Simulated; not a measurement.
# HfO2 (Fm-3m): check of PAW against all-electron LAPW, by script

How well does PAW follow the all-electron answer for HfO2 (Fm-3m)? Aim: a check of PAW against all-electron LAPW, for HfO2 (Fm-3m), run from a script.

All numbers are computed with an electronic-structure code, driven from Python. The levels of theory stand in the script.

## (1) Starting point

The structure is cubic, space group Fm-3m (No. 225). The conventional cell has a = 5.115 Å, b = 5.115 Å, c = 5.115 Å, α = 90.00°, β = 90.00°, γ = 90.00°. Hf (site symmetry m-3m) has 8 O at 2.21 Å as nearest neighbours. Around O (site symmetry -43m) lie 4 Hf at 2.21 Å.

The script holds or builds the structure itself.

## (2) Script

paw_lapw.py

```python
"""PAW against all-electron LAPW for HfO2."""

import dft as az
from ase import Atoms
import numpy as np


def count_gap(report):
    # lowest empty less highest filled band, counting bands; zero where they overlap
    return max(report.get("gap_by_band_count_ev") or 0.0, 0.0)


def main() -> None:
    atoms = Atoms(
        ["Hf", "O", "O"],
        scaled_positions=[
            [0.0, 0.0, 0.0],
            [0.25, 0.25, 0.25],
            [0.75, 0.75, 0.75],
        ],
        cell=[
            [0.0, 2.5575, 2.5575],
            [2.5575, 0.0, 2.5575],
            [2.5575, 2.5575, 0.0],
        ],
        pbc=True,
    )
    cell = az.Crystal.from_ase(atoms)

    setup = (
        cell.calculation()
        .kpoints(8, 8, 8)
        .functional("PBE")
        .occupations("Fixed")
        .stress()
        .forces()
        .band_table()
    )
    variants = {
        "PAW": setup.pseudopotentials("paw"),
        "LAPW": setup.pseudopotentials("all_electron", lapw=True),
    }
    # totals differ by the cores that each treatment holds, so compare what does not depend on them
    rows = []
    for label, variant in variants.items():
        r = variant.run(threads=1, backend="cpu").report
        levels = np.array(r["eigenvalues_ev"][0]) - r["fermi_energy_ev"]
        print(label, "levels at the first k-point near E_F:", np.round(levels[np.abs(levels) < 5], 3))
        rows.append((label, r["n_electrons"], np.trace(r["stress_gpa"]) / 3, count_gap(r)))
    print("     treatment  electrons in bands           P GPa  gap by band count eV")
    for row in rows:
        print(f"{str(row[0]):>14s}  {row[1]:18.1f}  {row[2]:14.3f}  {row[3]:20.3f}")


if __name__ == "__main__":
    main()
```

## (3) The input behind the calls

The package turns the script's settings into the engine's input (first run):

```yaml
crystal:
  lattice:
    - [0.0, 2.5575, 2.5575]
    - [2.5575, 0.0, 2.5575]
    - [2.5575, 2.5575, 0.0]
  atoms:
    - { symbol: Hf, position: [0.0, 0.0, 0.0] }
    - { symbol: O, position: [0.25, 0.25, 0.25] }
    - { symbol: O, position: [0.75, 0.75, 0.75] }
kpoints:
  mp_grid:
    grid: [8, 8, 8]
hamiltonian:
  xc: pbe
  pseudopotentials:
    kind: paw
scf:
  occupations:
    method: fixed
output:
  forces: true
  stress: true
  eigenvalues: true
```

## (4) Launch

Command:

```
python paw_lapw.py
```

Output:

```text
DeckWarning: basis.ecutwfc = 420 eV, auto-derived from the records' recommended cutoffs: set by Hf (normal level)
PAW levels at the first k-point near E_F: [-0.606 -0.606 -0.606  3.823  3.823]
LAPW levels at the first k-point near E_F: [-0.605 -0.605 -0.605  3.817  3.817]
     treatment  electrons in bands           P GPa  gap by band count eV
           PAW                38.0          -2.461                 3.720
          LAPW                60.0          -2.458                 3.713
```

(Warnings from the package without file and line.)

Wall time 23 s (1 thread of Arm Neoverse V1, shared host); peak memory 0.57 GiB.

## (5) Inputs of later runs

The engine's inputs for the other runs:

Run 2, against run 1:

```diff
@@ -16 +16,2 @@
-    kind: paw
+    kind: all_electron
+    lapw: {}
```

## (6) Run by run

One row for each of the 2 runs:

```tsv
run	potentials	energy (eV/atom)	pressure (GPa)	gap on the mesh (eV)	SCF cycles	CPU time (s)
1	paw	-5620.4691	-2.46	3.72	6	1.3
2	all_electron	-138117.3928	-2.46	3.71	10	21
```

Totals under unlike functionals or potentials can't be compared directly.

## (7) Summary of results

| quantity | value |
| --- | --- |
| runs compared | 2 |
| difference in pressure | 0.00 GPa |
| difference in gap | 0.007 eV |

In words: PAW gives -2.461 GPa and LAPW -2.458 GPa, 0.003 GPa apart. They took 1.3 and 21.0 s of processor time. Notes:
- Spin is left out of this run.
- Gaps and levels are Kohn-Sham values on a finite set of k-points, without spin-orbit coupling.
- Pressure is positive in compression; the treatments may keep other shells as core, so totals and counts of electrons can differ.
